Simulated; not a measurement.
# Ir3Rh2: a closer look at a trial structure, part 4 of 4

Aim: for this structure of Ir3Rh2, see whether it has a gap, which orbitals make up the states near it and how charge is shared, tighten the relaxation, compute its phonons and get its elastic tensor.

DFT PBE, scalar-relativistic, plane waves, PAW. The steps go on from the part before.

## Step 6: Strained cells: the elastic tensor

File input.yaml:

```yaml
crystal:
  lattice:
    - [-1.3644502879, 1.3644502879, 9.6391072082]
    - [1.3644502879, -1.3644502879, 9.6391072082]
    - [1.3644502879, 1.3644502879, -9.6391072082]
  atoms:
    - { symbol: Ir, position: [0.8997976355, 0.8997976355, 0.0] }
    - { symbol: Ir, position: [0.1002023645, 0.1002023645, 0.0] }
    - { symbol: Ir, position: [0.5, 0.5, 0.0] }
    - { symbol: Rh, position: [0.3004515604, 0.3004515604, 0.0] }
    - { symbol: Rh, position: [0.6995484396, 0.6995484396, 0.0] }
basis:
  ecutwfc: 420
kpoints:
  mp_grid: { grid: [20, 20, 20] }
hamiltonian:
  xc: pbe
scf:
  occupations: { method: fermi_dirac, width: 0.15 }
output:
  forces: true
  stress: true
  eigenvalues: true
elastic:
  mode: relaxed_ion
  amplitude: 0.005
  stencil: two_point
```

Command:

```bash
dft run input.yaml --threads 4 --pin off --max-ram 8192MiB --backend cpu --events-out ev --progress --plain --runs-dir out
```

The log of the run:

```text
Warning: RAYON_NUM_THREADS=4 ignored (pool sized by the plan → 4); use --threads N
band count auto-derived: 53 (N_el = 85.0; filled up to band 43; 51 by the electrons, moments and atoms)
Engine: dft, x86_64-unknown-linux-gnu
Pseudopotentials: kind: paw
Pseudopotential: Ir, paw, valence charge 17, recommended cutoff 420 eV (normal), Ir.paw
Pseudopotential: Rh, paw, valence charge 17, recommended cutoff 420 eV (normal), Rh.paw
Functional definition: PBE
  parameter kappa = 0.804
  parameter beta = 0.06672455060314922
  exchange = pbe_x(kappa = kappa, mu = beta*pi^2/3)
  correlation = pbe_c(beta = beta)
Crystal: 5 atoms, lattice volume = 71.781 Å³
Basis set: ecut = 420 eV, 1437 PW (Γ), exchange–correlation on 144×144×144 points (8 copies of the dense FFT grid, shifted against one another)
Bands: 53, of which v1, the nominal top of the filled ones, is band 43 counted from 1 (42 counted from 0)
Symmetry: 16 space group operations
Space group: I4/mmm (ITA 139), of the structure as read, at distance tolerance 4.2e-5 Å
k-points: 641 of 8000
Non-local potential: Ir, projectors of the file, l = 0: 3, l = 1: 2, l = 2: 2, l = 3: 1
Non-local potential: Rh, projectors of the file, l = 0: 3, l = 1: 2, l = 2: 2, l = 3: 1
PAW form: soft (Blöchl's): semilocal exchange-correlation on the pseudo side does not see the compensation charge
PAW one-centre angular grid: Ir, 590 points (default); XC on 64 Gauss nodes
PAW one-centre angular grid: Rh, 590 points (default); XC on 64 Gauss nodes
Initial density: superposition of atomic densities (neutral atoms: chi_scale 0, normalization atom), corrected by the library's trained network
Initial wavefunctions: pseudopotential atomic-orbital guess
Functional: x = pbe(κ = 0.804, μ = 0.2195149727645171), c = pbe(β = 0.06672455060314922)
SCF iter   1: F=—  HF=-48611.961718 eV  |F-HF|=—  |Δ(HF+E_count)|=         —  Δρ=4.78e-3  dr2=3.35e-2  ethr=1.77e-3  ⟨swp⟩=6.4  Hψ=112371  notcnv=0  defer=202
preconditioner: auto → Kerker (q_TF=auto, 2.806 Å⁻¹)  [metal: Δε(μ)=0.002 eV  Ē_g=7.847 eV  σ=0.150 eV  W_gap=0.00  n_scr=24 (ndim 8)  ℏωp=29.4 eV  f_vac=0.000  D(μ)=5.73/eV (n_scr^D=78)]
SCF iter   2: F=—  HF=-48611.966177 eV  |F-HF|=—  |Δ(HF+E_count)|=   4.46e-3  Δρ=2.55e-3  dr2=1.04e-2  ethr=3.94e-5  ⟨swp⟩=1.9  Hψ=44703  notcnv=0  defer=197
SCF iter   3: F=—  HF=-48611.967106 eV  |F-HF|=—  |Δ(HF+E_count)|=   9.30e-4  Δρ=3.30e-4  dr2=5.34e-4  ethr=1.22e-5  ⟨swp⟩=1.0  Hψ=33602  notcnv=0  defer=197
SCF iter   4: F=—  HF=-48611.967076 eV  |F-HF|=—  |Δ(HF+E_count)|=   3.01e-5  Δρ=1.40e-4  dr2=4.68e-5  ethr=6.28e-7  ⟨swp⟩=1.0  Hψ=33602  notcnv=0  defer=197
SCF iter   5: F=—  HF=-48611.967076 eV  |F-HF|=—  |Δ(HF+E_count)|=   1.23e-7  Δρ=2.95e-5  dr2=1.91e-6  ethr=5.51e-8  ⟨swp⟩=1.3  Hψ=36411  notcnv=0  defer=197
SCF iter   6: F=—  HF=-48611.967287 eV  |F-HF|=—  |Δ(HF+E_count)|=   2.11e-4  Δρ=6.03e-6  dr2=5.69e-8  ethr=2.25e-9  ⟨swp⟩=1.3  Hψ=34596  notcnv=0  defer=197
SCF iter   7: F=—  HF=-48611.967287 eV  |F-HF|=—  |Δ(HF+E_count)|=  3.57e-10  Δρ=2.46e-6  dr2=8.96e-9  ethr=6.69e-11  ⟨swp⟩=2.2  Hψ=48610  notcnv=0  defer=197
SCF iter   8: F=—  HF=-48611.967287 eV  |F-HF|=—  |Δ(HF+E_count)|=  7.06e-10  Δρ=9.99e-7  dr2=3.77e-10  ethr=1.05e-11  ⟨swp⟩=2.5  Hψ=50347  notcnv=0  defer=197
SCF iter   9: F=—  HF=-48611.967287 eV  |F-HF|=—  |Δ(HF+E_count)|=  2.91e-11  Δρ=3.29e-7  dr2=1.70e-10  ethr=4.43e-13 (applied; sched 1.00e-12)  ⟨swp⟩=2.4  Hψ=54221  notcnv=0  defer=227
SCF iter  10: F=—  HF=-48611.967287 eV  |F-HF|=—  |Δ(HF+E_count)|=  1.46e-11  Δρ=1.66e-7  dr2=8.47e-12  ethr=2.00e-13 (applied; sched 1.00e-12)  ⟨swp⟩=1.0  Hψ=33602  notcnv=0  defer=254
SCF iter  11: F=—  HF=-48611.967287 eV  |F-HF|=—  |Δ(HF+E_count)|=  7.28e-12  Δρ=1.75e-8  dr2=1.94e-13  ethr=9.96e-15 (applied; sched 1.00e-12)  ⟨swp⟩=2.1  Hψ=45546  notcnv=0  defer=360
SCF iter  12: F=-48611.967287 eV  HF=-48611.967287 eV  |F-HF|=1.46e-11  |Δ(HF+E_count)|=  7.28e-12  Δρ=7.40e-9  dr2=5.20e-14  ethr=1.00e-12  ⟨swp⟩=6.5  Hψ=109155  notcnv=0
SCF 1 converged in 12 iterations: F = -48611.967287 eV  dr2 = 5.20e-14
relax step   1: F+E_penalty+E_count = -48611.96728741 eV  Δ(F+E_penalty+E_count) = +0.000e0 eV  max|allowed force component| = 5.470e-4 eV/Å  Δτ_max = 0.0000 Å  (12 SCF iters, accepted)
Initial density: handed on by an earlier stage of this run
Initial wavefunctions: pseudopotential atomic-orbital guess (no wavefunctions were taken with the density)
iter 1 solved again at ethr=3.50e-7 eV; its pass at ethr=3.10e-3 eV (dr2=2.97e-4 eV) is discarded
SCF iter   1: F=—  HF=-48611.967115 eV  |F-HF|=—  |Δ(HF+E_count)|=         —  Δρ=3.89e-4  dr2=3.82e-4  ethr=3.50e-7  ⟨swp⟩=3.0  Hψ=190861  notcnv=0
preconditioner: auto → Kerker (q_TF=auto, 2.806 Å⁻¹)  [metal: Δε(μ)=0.001 eV  Ē_g=7.848 eV  σ=0.150 eV  W_gap=0.00  n_scr=24 (ndim 8)  ℏωp=29.4 eV  f_vac=0.000  D(μ)=5.72/eV (n_scr^D=78)]
SCF iter   2: F=—  HF=-48611.967091 eV  |F-HF|=—  |Δ(HF+E_count)|=   2.48e-5  Δρ=1.87e-4  dr2=1.33e-4  ethr=3.50e-7  ⟨swp⟩=1.0  Hψ=33973  notcnv=0
SCF iter   3: F=—  HF=-48611.967076 eV  |F-HF|=—  |Δ(HF+E_count)|=   1.45e-5  Δρ=6.98e-5  dr2=5.62e-6  ethr=1.57e-7  ⟨swp⟩=2.4  Hψ=45814  notcnv=0
SCF iter   4: F=—  HF=-48611.967287 eV  |F-HF|=—  |Δ(HF+E_count)|=   2.11e-4  Δρ=2.49e-5  dr2=4.37e-7  ethr=6.61e-9  ⟨swp⟩=1.1  Hψ=34418  notcnv=0
SCF iter   5: F=—  HF=-48611.967287 eV  |F-HF|=—  |Δ(HF+E_count)|=   2.18e-8  Δρ=6.19e-6  dr2=1.04e-7  ethr=5.14e-10  ⟨swp⟩=1.1  Hψ=34265  notcnv=0
SCF iter   6: F=—  HF=-48611.967287 eV  |F-HF|=—  |Δ(HF+E_count)|=   5.65e-9  Δρ=2.40e-6  dr2=4.09e-9  ethr=1.22e-10  ⟨swp⟩=2.1  Hψ=42639  notcnv=0
SCF iter   7: F=—  HF=-48611.967287 eV  |F-HF|=—  |Δ(HF+E_count)|=  4.22e-10  Δρ=2.88e-7  dr2=2.36e-10  ethr=4.82e-12  ⟨swp⟩=2.0  Hψ=44274  notcnv=0
SCF iter   8: F=—  HF=-48611.967287 eV  |F-HF|=—  |Δ(HF+E_count)|=  4.37e-11  Δρ=1.23e-7  dr2=1.11e-11  ethr=2.78e-13 (applied; sched 1.00e-12)  ⟨swp⟩=2.5  Hψ=48382  notcnv=0
SCF iter   9: F=—  HF=-48611.967287 eV  |F-HF|=—  |Δ(HF+E_count)|=  7.28e-12  Δρ=2.84e-8  dr2=1.71e-12  ethr=1.31e-14 (applied; sched 1.00e-12)  ⟨swp⟩=2.3  Hψ=54374  notcnv=0
SCF iter  10: F=-48611.967287 eV  HF=-48611.967287 eV  |F-HF|=0.00e0  |Δ(HF+E_count)|=    0.00e0  Δρ=1.22e-8  dr2=5.21e-14  ethr=1.00e-12  ⟨swp⟩=2.7  Hψ=100719  notcnv=0
SCF 2 converged in 10 iterations: F = -48611.967287 eV  dr2 = 5.21e-14
relax step   2: F+E_penalty+E_count = -48611.96728743 eV  Δ(F+E_penalty+E_count) = -1.934e-8 eV  max|allowed force component| = 1.335e-4 eV/Å  Δτ_max = 0.0000 Å  (10 SCF iters, accepted)
Initial wavefunctions: those handed on with the density
iter 1 solved again at ethr=1.77e-12 eV; its pass at ethr=3.10e-3 eV (dr2=1.50e-9 eV) is discarded
SCF iter   1: F=—  HF=-48611.967286 eV  |F-HF|=—  |Δ(HF+E_count)|=         —  Δρ=1.09e-6  dr2=5.19e-10  ethr=1.77e-12  ⟨swp⟩=3.3  Hψ=147732  notcnv=0
preconditioner: auto → Kerker (q_TF=auto, 2.806 Å⁻¹)  [metal: Δε(μ)=0.001 eV  Ē_g=7.847 eV  σ=0.150 eV  W_gap=0.00  n_scr=24 (ndim 8)  ℏωp=29.4 eV  f_vac=0.000  D(μ)=5.73/eV (n_scr^D=78)]
SCF iter   2: F=—  HF=-48611.967287 eV  |F-HF|=—  |Δ(HF+E_count)|=   1.42e-6  Δρ=6.01e-7  dr2=1.87e-10  ethr=6.11e-13 (applied; sched 1.00e-12)  ⟨swp⟩=2.0  Hψ=61937  notcnv=0
SCF iter   3: F=—  HF=-48611.967287 eV  |F-HF|=—  |Δ(HF+E_count)|=  2.91e-11  Δρ=1.10e-7  dr2=1.28e-11  ethr=2.20e-13 (applied; sched 1.00e-12)  ⟨swp⟩=2.5  Hψ=48293  notcnv=0
SCF iter   4: F=—  HF=-48611.967287 eV  |F-HF|=—  |Δ(HF+E_count)|=    0.00e0  Δρ=3.55e-8  dr2=2.07e-12  ethr=1.51e-14 (applied; sched 1.00e-12)  ⟨swp⟩=1.0  Hψ=33613  notcnv=0
iter 5 did not close the SCF: its close was put off for the readings that it lacked (scf_convergence_deferred on its scf_iter line)
SCF iter   5: F=-48611.967287 eV  HF=-48611.967287 eV  |F-HF|=0.00e0  |Δ(HF+E_count)|=  1.46e-11  Δρ=4.96e-9  dr2=8.30e-14  ethr=2.43e-15 (applied; sched 1.00e-12)  ⟨swp⟩=1.5  Hψ=37902  notcnv=0
iter 6 did not close the SCF: its close was put off for the readings that it lacked (scf_convergence_deferred on its scf_iter line)
SCF iter   6: F=-48611.967287 eV  HF=-48611.967287 eV  |F-HF|=7.28e-12  |Δ(HF+E_count)|=    0.00e0  Δρ=3.31e-9  dr2=1.07e-14  ethr=1.18e-16 (applied; sched 1.00e-12)  ⟨swp⟩=1.1  Hψ=33659  notcnv=0  defer=18
iter 7 did not close the SCF: its close was put off for the readings that it lacked (scf_convergence_deferred on its scf_iter line)
SCF iter   7: F=-48611.967287 eV  HF=-48611.967287 eV  |F-HF|=2.18e-11  |Δ(HF+E_count)|=  1.46e-11  Δρ=1.39e-9  dr2=5.39e-16  ethr=1.18e-16 (applied; sched 1.00e-12)  ⟨swp⟩=1.0  Hψ=33603  notcnv=0  defer=18
iter 8 did not close the SCF: its close was put off for the readings that it lacked (scf_convergence_deferred on its scf_iter line)
SCF iter   8: F=-48611.967287 eV  HF=-48611.967287 eV  |F-HF|=1.46e-11  |Δ(HF+E_count)|=  7.28e-12  Δρ=2.16e-10  dr2=1.09e-16  ethr=1.18e-16 (applied; sched 1.00e-12)  ⟨swp⟩=1.0  Hψ=33603  notcnv=0  defer=18
SCF iter   9: F=-48611.967287 eV  HF=-48611.967287 eV  |F-HF|=2.18e-11  |Δ(HF+E_count)|=  2.18e-11  Δρ=1.61e-10  dr2=3.69e-18  ethr=1.00e-12  ⟨swp⟩=1.0  Hψ=70140  notcnv=0
SCF 3 converged in 9 iterations: F = -48611.967287 eV  dr2 = 3.69e-18
relax step   3: F+E_penalty+E_count = -48611.96728743 eV  Δ(F+E_penalty+E_count) = -1.404e-9 eV  max|allowed force component| = 2.294e-5 eV/Å  Δτ_max = 0.0000 Å  (9 SCF iters, accepted)
[... from here on, the SCF cycles and remarks between the steps are left out ...]
relax step   1: F+E_penalty+E_count = -48611.96398085 eV  Δ(F+E_penalty+E_count) = +0.000e0 eV  max|allowed force component| = 9.740e-3 eV/Å  Δτ_max = 0.0000 Å  (12 SCF iters, accepted)
relax step   2: F+E_penalty+E_count = -48611.96398418 eV  Δ(F+E_penalty+E_count) = -3.326e-6 eV  max|allowed force component| = 6.959e-3 eV/Å  Δτ_max = 0.0012 Å  (9 SCF iters, accepted)
relax step   3: F+E_penalty+E_count = -48611.96399088 eV  Δ(F+E_penalty+E_count) = -6.704e-6 eV  max|allowed force component| = 1.642e-5 eV/Å  Δτ_max = 0.0005 Å  (8 SCF iters, accepted)
relax step   1: F+E_penalty+E_count = -48611.96409211 eV  Δ(F+E_penalty+E_count) = +0.000e0 eV  max|allowed force component| = 9.505e-3 eV/Å  Δτ_max = 0.0000 Å  (12 SCF iters, accepted)
relax step   2: F+E_penalty+E_count = -48611.96410182 eV  Δ(F+E_penalty+E_count) = -9.711e-6 eV  max|allowed force component| = 3.654e-4 eV/Å  Δτ_max = 0.0007 Å  (9 SCF iters, accepted)
relax step   3: F+E_penalty+E_count = -48611.96410183 eV  Δ(F+E_penalty+E_count) = -1.160e-8 eV  max|allowed force component| = 1.485e-6 eV/Å  Δτ_max = 0.0000 Å  (11 SCF iters, accepted)
relax step   1: F+E_penalty+E_count = -48611.96444283 eV  Δ(F+E_penalty+E_count) = +0.000e0 eV  max|allowed force component| = 2.376e-2 eV/Å  Δτ_max = 0.0000 Å  (12 SCF iters, accepted)
relax step   2: F+E_penalty+E_count = -48611.96446085 eV  Δ(F+E_penalty+E_count) = -1.801e-5 eV  max|allowed force component| = 2.010e-2 eV/Å  Δτ_max = 0.0030 Å  (10 SCF iters, accepted)
relax step   3: F+E_penalty+E_count = -48611.96451531 eV  Δ(F+E_penalty+E_count) = -5.447e-5 eV  max|allowed force component| = 9.740e-5 eV/Å  Δτ_max = 0.0014 Å  (9 SCF iters, accepted)
relax step   4: F+E_penalty+E_count = -48611.96451531 eV  Δ(F+E_penalty+E_count) = -5.748e-10 eV  max|allowed force component| = 3.232e-6 eV/Å  Δτ_max = 0.0000 Å  (9 SCF iters, accepted)
iter 1 solved again at ethr=1.00e-12 eV; its pass at ethr=3.10e-3 eV (dr2=9.11e-12 eV) is discarded
SCF iter   1: F=—  HF=-48611.964514 eV  |F-HF|=—  |Δ(HF+E_count)|=         —  Δρ=1.59e-7  dr2=2.13e-12  ethr=1.00e-12  ⟨swp⟩=2.2  Hψ=129377  notcnv=0
SCF iter   2: F=—  HF=-48611.964515 eV  |F-HF|=—  |Δ(HF+E_count)|=   1.38e-6  Δρ=7.33e-8  dr2=4.36e-13  ethr=2.51e-15 (applied; sched 1.00e-12)  ⟨swp⟩=3.4  Hψ=95028  notcnv=0
SCF iter   3: F=—  HF=-48611.964515 eV  |F-HF|=—  |Δ(HF+E_count)|=  7.28e-12  Δρ=5.03e-8  dr2=2.08e-13  ethr=5.13e-16 (applied; sched 1.00e-12)  ⟨swp⟩=1.0  Hψ=33975  notcnv=0
iter 4 did not close the SCF: its close was put off for the readings that it lacked (scf_convergence_deferred on its scf_iter line)
SCF iter   4: F=-48611.964515 eV  HF=-48611.964515 eV  |F-HF|=7.28e-12  |Δ(HF+E_count)|=  1.46e-11  Δρ=2.57e-8  dr2=5.51e-14  ethr=2.45e-16 (applied; sched 1.00e-12)  ⟨swp⟩=1.8  Hψ=36737  notcnv=0
iter 5 did not close the SCF: its close was put off for the readings that it lacked (scf_convergence_deferred on its scf_iter line)
SCF iter   5: F=-48611.964515 eV  HF=-48611.964515 eV  |F-HF|=1.46e-11  |Δ(HF+E_count)|=  7.28e-12  Δρ=2.23e-8  dr2=4.11e-14  ethr=1.18e-16 (applied; sched 1.00e-12)  ⟨swp⟩=1.0  Hψ=33973  notcnv=0
iter 6 did not close the SCF: its close was put off for the readings that it lacked (scf_convergence_deferred on its scf_iter line)
SCF iter   6: F=-48611.964515 eV  HF=-48611.964515 eV  |F-HF|=0.00e0  |Δ(HF+E_count)|=  7.28e-12  Δρ=1.18e-8  dr2=1.18e-14  ethr=1.18e-16 (applied; sched 1.00e-12)  ⟨swp⟩=1.0  Hψ=33973  notcnv=0
iter 7 did not close the SCF: its close was put off for the readings that it lacked (scf_convergence_deferred on its scf_iter line)
SCF iter   7: F=-48611.964515 eV  HF=-48611.964515 eV  |F-HF|=0.00e0  |Δ(HF+E_count)|=    0.00e0  Δρ=1.36e-8  dr2=1.55e-14  ethr=1.18e-16 (applied; sched 1.00e-12)  ⟨swp⟩=1.0  Hψ=33973  notcnv=0
SCF iter   8: F=-48611.964515 eV  HF=-48611.964515 eV  |F-HF|=1.46e-11  |Δ(HF+E_count)|=  1.46e-11  Δρ=7.80e-9  dr2=5.18e-15  ethr=1.00e-12  ⟨swp⟩=2.0  Hψ=85210  notcnv=0
SCF 17 converged in 8 iterations: F = -48611.964515 eV  dr2 = 5.18e-15
iter 1 solved again at ethr=2.23e-4 eV; its pass at ethr=3.10e-3 eV (dr2=1.90e-1 eV) is discarded
SCF iter   1: F=—  HF=-48612.030638 eV  |F-HF|=—  |Δ(HF+E_count)|=         —  Δρ=1.96e-2  dr2=1.86e-1  ethr=2.23e-4  ⟨swp⟩=1.3  Hψ=144033  notcnv=0
preconditioner: auto → Kerker (q_TF=auto, 2.804 Å⁻¹)  [metal: Δε(μ)=0.001 eV  Ē_g=7.789 eV  σ=0.150 eV  W_gap=0.00  n_scr=24 (ndim 8)  ℏωp=29.3 eV  f_vac=0.000  D(μ)=5.87/eV (n_scr^D=78)]
SCF iter   2: F=—  HF=-48611.974213 eV  |F-HF|=—  |Δ(HF+E_count)|=   5.64e-2  Δρ=7.64e-3  dr2=3.12e-2  ethr=2.19e-4  ⟨swp⟩=2.4  Hψ=54663  notcnv=0
SCF iter   3: F=—  HF=-48611.964034 eV  |F-HF|=—  |Δ(HF+E_count)|=   1.02e-2  Δρ=1.55e-3  dr2=2.22e-3  ethr=3.68e-5  ⟨swp⟩=2.0  Hψ=59486  notcnv=0
SCF iter   4: F=—  HF=-48611.964292 eV  |F-HF|=—  |Δ(HF+E_count)|=   2.58e-4  Δρ=2.19e-4  dr2=1.32e-4  ethr=2.62e-6  ⟨swp⟩=1.0  Hψ=33974  notcnv=0
SCF iter   5: F=—  HF=-48611.964280 eV  |F-HF|=—  |Δ(HF+E_count)|=   1.22e-5  Δρ=6.25e-5  dr2=9.78e-6  ethr=1.55e-7  ⟨swp⟩=1.0  Hψ=33975  notcnv=0
SCF iter   6: F=—  HF=-48611.964288 eV  |F-HF|=—  |Δ(HF+E_count)|=   7.64e-6  Δρ=1.73e-5  dr2=1.23e-6  ethr=1.15e-8  ⟨swp⟩=1.8  Hψ=40547  notcnv=0
SCF iter   7: F=—  HF=-48611.964497 eV  |F-HF|=—  |Δ(HF+E_count)|=   2.10e-4  Δρ=8.84e-6  dr2=1.06e-7  ethr=1.45e-9  ⟨swp⟩=1.0  Hψ=33973  notcnv=0
SCF iter   8: F=—  HF=-48611.964497 eV  |F-HF|=—  |Δ(HF+E_count)|=   3.35e-9  Δρ=2.28e-6  dr2=5.26e-9  ethr=1.25e-10  ⟨swp⟩=1.1  Hψ=34016  notcnv=0
SCF iter   9: F=—  HF=-48611.964497 eV  |F-HF|=—  |Δ(HF+E_count)|=  2.26e-10  Δρ=3.26e-7  dr2=5.66e-11  ethr=6.18e-12  ⟨swp⟩=1.4  Hψ=34719  notcnv=0
SCF iter  10: F=—  HF=-48611.964497 eV  |F-HF|=—  |Δ(HF+E_count)|=  1.46e-11  Δρ=1.09e-7  dr2=5.64e-12  ethr=6.66e-14 (applied; sched 1.00e-12)  ⟨swp⟩=2.0  Hψ=47974  notcnv=0
SCF iter  11: F=—  HF=-48611.964497 eV  |F-HF|=—  |Δ(HF+E_count)|=  7.28e-12  Δρ=5.05e-8  dr2=5.95e-13  ethr=6.63e-15 (applied; sched 1.00e-12)  ⟨swp⟩=2.0  Hψ=53017  notcnv=0
SCF iter  12: F=-48611.964497 eV  HF=-48611.964497 eV  |F-HF|=0.00e0  |Δ(HF+E_count)|=  7.28e-12  Δρ=9.60e-9  dr2=4.99e-14  ethr=1.00e-12  ⟨swp⟩=4.0  Hψ=100706  notcnv=0
SCF 18 converged in 12 iterations: F = -48611.964497 eV  dr2 = 4.99e-14
relax step   1: F+E_penalty+E_count = -48611.96449723 eV  Δ(F+E_penalty+E_count) = +0.000e0 eV  max|allowed force component| = 2.273e-2 eV/Å  Δτ_max = 0.0000 Å  (12 SCF iters, accepted)
iter 1 solved again at ethr=1.23e-8 eV; its pass at ethr=3.10e-3 eV (dr2=1.04e-5 eV) is discarded
SCF iter   1: F=—  HF=-48611.964353 eV  |F-HF|=—  |Δ(HF+E_count)|=         —  Δρ=2.43e-4  dr2=1.15e-5  ethr=1.23e-8  ⟨swp⟩=2.2  Hψ=116050  notcnv=0
preconditioner: auto → Kerker (q_TF=auto, 2.804 Å⁻¹)  [metal: Δε(μ)=0.001 eV  Ē_g=7.802 eV  σ=0.150 eV  W_gap=0.00  n_scr=24 (ndim 8)  ℏωp=29.3 eV  f_vac=0.000  D(μ)=5.78/eV (n_scr^D=78)]
Step cancelled. What follows is not a result of the run: it is the report of the last solve that finished, which converged after 12 SCF iterations.
Free energy (F): -48611.964497 eV
Harris-Foulkes:  -48611.964497 eV  (|F-HF|=0.00e0)
Internal energy: -48611.532763 eV  (E = F + TS)
E sigma→0 (E₀):  -48611.748630 eV
Entropy (-TS):   -0.431734 eV (-86.347 meV/atom)
Fermi energy:    23.489717 eV
--- Per-component energies (eV) ---
  E_band       = -485.300668
  E_kinetic    = 3011.370399
  E_local      = -6502.923348  (includes V_loc(G=0)·N_el)
  E_nonlocal   = 926.788902
  E_hartree    = 2386.203473
  E_xc         = -1246.426218
  E_vxc        = -1455.713431  (∫ρ·V_xc dr)
  E_paw        = -34843.627885  (= ΣΔE_a)
  E_vpaw       = -1237.232054  (= ΣTr[D̂ρ^β])
  E_aug_tail   = 0.001911  (compensation charges beyond the density's cutoff)
  E_ewald      = -12342.919998
  E_smearing   = -0.431734  (= −TS)
  E_closure    = 0.000000  (closes the sum)
  Σ components = -48611.964497   (vs F -48611.964497, Δ=0.00e0)
--- Forces (eV/Å), atoms counted from 1 ---
  atom   1  Ir     0.00000000     0.00000000     0.02273044
  atom   2  Ir    -0.00000000    -0.00000000    -0.02273044
  atom   3  Ir     0.00000000     0.00000000     0.00000000
  atom   4  Rh     0.00000000     0.00000000     0.02055337
  atom   5  Rh    -0.00000000     0.00000000    -0.02055337
  max |Σ_I F_I| component: 6.94e-18 eV/Å
End of that report.
Error: SIGTERM received: cancelled by the caller after 1 completed SCF iterations
```

It took 34 min on 4 threads of Intel Xeon at 2.50GHz (Skylake/Cascade Lake), shared host.

It was stopped at the time limit.

## Step 7: Results

This closing draws on all 4 parts.

```
                 quantity                          value
                      gap                   none (metal)
states at the Fermi level           5.49 per eV per cell
            Bader charges  Ir -0.04 to +0.02, Rh +0.03 e
```

**Reading.** It comes out metallic. Of the projected weight within 0.25 eV of the Fermi level, the largest part is Ir 5d (51 %) and Rh 4d (46 %). Bader charges reach 0.0 e, so charge transfer in this metal is small. These runs have no spin-orbit coupling; with Ir it would split and shift bands.
